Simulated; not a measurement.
# ZnNi: biaxial against axial strain, part 3 of 3

This session takes ZnNi and sets out to map the energy over biaxial and axial strain.

DFT PBEsol, scalar-relativistic, plane waves, PAW. The steps go on from the part before.

**20. At p = 0.025, q = 0.000**

input.yaml

```yaml
crystal:
  lattice:
    - [2.9810075, 0.0, 0.0]
    - [0.0, 2.9810075, 0.0]
    - [0.0, 0.0, 2.9083]
  atoms:
    - { symbol: Zn, position: [0.5, 0.5, 0.5] }
    - { symbol: Ni, position: [0.0, 0.0, 0.0], spin: 0.18 }
basis:
  ecutwfc: 420
kpoints:
  mp_grid: { grid: [16, 16, 16] }
hamiltonian:
  xc: pbesol
scf:
  occupations: { method: gaussian, width: 0.15 }
output:
  forces: true
  stress: true
  eigenvalues: true
  populations: true
magnetization:
  spin_polarized: true
```

Started as:

```bash
$ dft run input.yaml --threads 1 --pin off --max-ram 2560MiB --backend cpu --events-out ev --progress --plain --runs-dir out
```

Standard output, cut to the lines that bear on the results:

```text
[...]
the search or the solves at the SCF's close seem to have found levels that the self-consistency loop had missed (the run counts 1). By its estimate they hold under 1e-12 electrons; where the run keeps them, the occupations were computed again with them
WARN: the starting moments were not kept: the SCF closed with an absolute magnetisation of 5.6e-7 μB, where they sum to 0.18 μB in size (1 site). That is at most 0.1 of that sum. Measured as dr2_m measures the in/out step, that magnetisation stands 7.1e-13 eV from none, at or under the [...]
      -15.126747       0.000000       0.000000
        0.000000     -15.126747       0.000000
        0.000000       0.000000     -15.712014
  P = ⅓ Tr σ = -15.3218 GPa (-153.218 kbar)
--- Band table (eV; the first three rows and the last of 810) ---
  k-point 0 ↑: bands = ["-88.8843", "-49.4451", "-49.4292", "-49.4292", "3.9907", "6.2925", "6.3129", "6.9570", "6.9852", "6.9852", "11.5867", "11.6440", "12.7435", "12.7689", "12.7689", "20.1627", "20.1627", "21.0276", "25.4700", "25.7184"]
[...]
--- Löwdin populations: 2 sites ---
  site symbol       q [e]    m [muB]
     0     Zn     11.1942     0.0000
     1     Ni     18.1290    -0.0000
  spilling = 0.022559 (of n_electrons = 30.000000)
```

Wall time 34 s (1 thread of Arm Neoverse V2, shared host); peak memory 0.58 GiB.

**21. Point p = 0.025, q = 0.050**

Changes to input.yaml since step 20:

```diff
@@ -4,3 +4,3 @@
     - [0.0, 2.9810075, 0.0]
-    - [0.0, 0.0, 2.9083]
+    - [0.0, 0.0, 3.053715]
   atoms:
```

Started as:

```bash
$ dft run input.yaml --threads 1 --pin off --max-ram 2560MiB --backend cpu --events-out ev --progress --plain --runs-dir out
```

Standard output, cut to the lines that bear on the results:

```text
[...]
the search or the solves at the SCF's close seem to have found levels that the self-consistency loop had missed (the run counts 2). By its estimate they hold under 1e-12 electrons; where the run keeps them, the occupations were computed again with them
WARN: the starting moments were not kept: the SCF closed with an absolute magnetisation of 1.8e-6 μB, where they sum to 0.18 μB in size (1 site). That is at most 0.1 of that sum. Measured as dr2_m measures the in/out step, that magnetisation stands 7.2e-12 eV from none, at or under the [...]
      -19.389400       0.000000       0.000000
        0.000000     -19.389400       0.000000
        0.000000       0.000000     -18.759979
  P = ⅓ Tr σ = -19.1796 GPa (-191.796 kbar)
--- Band table (eV; the first three rows and the last of 810) ---
  k-point 0 ↑: bands = ["-89.6628", "-50.2182", "-50.2182", "-50.2053", "3.4847", "5.5775", "5.5953", "6.1783", "6.1783", "6.2012", "10.8561", "10.9013", "11.9436", "11.9436", "11.9673", "18.8707", "19.6699", "19.6699", "24.1310", "24.6976"]
[...]
--- Löwdin populations: 2 sites ---
  site symbol       q [e]    m [muB]
     0     Zn     11.2056     0.0000
     1     Ni     18.1207    -0.0000
  spilling = 0.022455 (of n_electrons = 30.000000)
```

Wall time 38 s (1 thread of Arm Neoverse V2, shared host); peak memory 0.59 GiB.

**22. p = 0.050, q = -0.025**

Changes to input.yaml since step 21:

```diff
@@ -2,5 +2,5 @@
   lattice:
-    - [2.9810075, 0.0, 0.0]
-    - [0.0, 2.9810075, 0.0]
-    - [0.0, 0.0, 3.053715]
+    - [3.053715, 0.0, 0.0]
+    - [0.0, 3.053715, 0.0]
+    - [0.0, 0.0, 2.8355925]
   atoms:
```

Started as:

```bash
$ dft run input.yaml --threads 1 --pin off --max-ram 2560MiB --backend cpu --events-out ev --progress --plain --runs-dir out
```

Standard output, cut to the lines that bear on the results:

```text
[...]
WARN: the starting moments were not kept: the SCF closed with an absolute magnetisation of 1.3e-6 μB, where they sum to 0.18 μB in size (1 site). That is at most 0.1 of that sum. Measured as dr2_m measures the in/out step, that magnetisation stands 1.8e-12 eV from none, at or under the [...]
SCF converged after 12 iterations
Magnetization: 0.0000 μB (15.0000 up, 15.0000 down)
Absolute magnetization: 0.0000 μB (∫|ρ↑−ρ↓|, with the PAW one-centre terms)
Spin contamination: 0.0000 ħ² per cell (⟨S²⟩ above its minimum at these occupations)
[...]
      -17.328501      -0.000000      -0.000000
       -0.000000     -17.328501      -0.000000
       -0.000000      -0.000000     -17.026116
  P = ⅓ Tr σ = -17.2277 GPa (-172.277 kbar)
--- Band table (eV; the first three rows and the last of 810) ---
  k-point 0 ↑: bands = ["-89.2496", "-49.8128", "-49.7925", "-49.7925", "3.7461", "5.9137", "5.9822", "6.5404", "6.6254", "6.6254", "11.1776", "11.3319", "12.3249", "12.4201", "12.4201", "19.1266", "19.1266", "21.7287", "24.5015", "24.5805"]
[...]
--- Löwdin populations: 2 sites ---
  site symbol       q [e]    m [muB]
     0     Zn     11.2016    -0.0000
     1     Ni     18.1265     0.0000
  spilling = 0.022398 (of n_electrons = 30.000000)
```

It took 36 s on 1 thread of Arm Neoverse V2, shared host; peak memory 0.59 GiB.

**23. Point p = 0.050, q = 0.025**

Changes to input.yaml since step 22:

```diff
@@ -4,3 +4,3 @@
     - [0.0, 3.053715, 0.0]
-    - [0.0, 0.0, 2.8355925]
+    - [0.0, 0.0, 2.9810075]
   atoms:
```

Started as:

```bash
$ dft run input.yaml --threads 1 --pin off --max-ram 2560MiB --backend cpu --events-out ev --progress --plain --runs-dir out
```

Standard output, cut to the lines that bear on the results:

```text
Warning: RAYON_NUM_THREADS=1 ignored (pool sized by the plan → 1); use --threads N
[...]
[... 4 set-up lines as earlier in the session ...]
[...]
Crystal: 2 atoms, lattice volume = 27.798 Å³
Basis set: ecut = 420 eV, 521 PW (Γ), exchange–correlation on 48×48×40 points (8 copies of the dense FFT grid, shifted against one another)
[...]
WARN: the starting moments were not kept: the SCF closed with an absolute magnetisation of 5.8e-7 μB, where they sum to 0.18 μB in size (1 site). That is at most 0.1 of that sum. Measured as dr2_m measures the in/out step, that magnetisation stands 2.0e-13 eV from none, at or under the [...]
--- Stress (GPa, compression-positive) ---
      -20.510490       0.000000       0.000000
        0.000000     -20.510490       0.000000
        0.000000       0.000000     -21.010228
  P = ⅓ Tr σ = -20.6771 GPa (-206.771 kbar)
--- Band table (eV; the first three rows and the last of 810) ---
  k-point 0 ↑: bands = ["-90.0322", "-50.5935", "-50.5789", "-50.5789", "3.2456", "5.2311", "5.2509", "5.7919", "5.8148", "5.8148", "10.5048", "10.5534", "11.5517", "11.5755", "11.5755", "18.6380", "18.6380", "19.4369", "23.7323", "23.8267"]
[...]
--- Löwdin populations: 2 sites ---
  site symbol       q [e]    m [muB]
     0     Zn     11.2114    -0.0000
     1     Ni     18.1171     0.0000
  spilling = 0.022382 (of n_electrons = 30.000000)
```

Run time: 40 s. Hardware: 1 thread of Arm Neoverse V2, shared host; peak memory 0.6 GiB.

**24. Results of the scan**

Energy above the undisturbed cell in meV/atom; points alike by symmetry are filled in, and a dash was not computed:

```
 p \ q  -0.050  -0.025  0.000  0.025  0.050
-0.050    19.6    -6.4  -23.4  -32.2  -33.7
-0.025   -21.8       –  -26.3      –   -5.7
 0.000   -27.2   -16.8    0.0   21.6   47.4
 0.025    -2.6       –   49.5      –  119.5
 0.050    46.5    78.9  117.7  160.8  206.3
```

Pressure in GPa:

```
 p \ q  -0.050  -0.025  0.000  0.025  0.050
-0.050    17.8    11.6    6.1    1.4   -2.7
-0.025     6.0       –   -3.1      –   -9.9
 0.000    -3.0    -6.8  -10.1  -12.9  -15.3
 0.025    -9.8       –  -15.3      –  -19.2
 0.050   -14.9   -17.2  -19.1  -20.7  -21.9
```

**25. Outcome**

This closing draws on all 3 parts.

| quantity | value |
| --- | --- |
| highest point | 206.3 meV/atom at (p, q) = (0.050, 0.050) |
| lowest point away from the origin | -33.7 meV/atom at (-0.050, 0.050) |

Of the points run, the lowest is (-0.050, 0.050), 33.7 meV/atom below the undisturbed cell, which was taken as given and not relaxed at this level. At |p| = |q| = 0.050, points where p and q have the same sign cost 112.9 meV/atom on average, those of opposite sign 6.4: stretching in the plane is cheaper with a contraction along z.
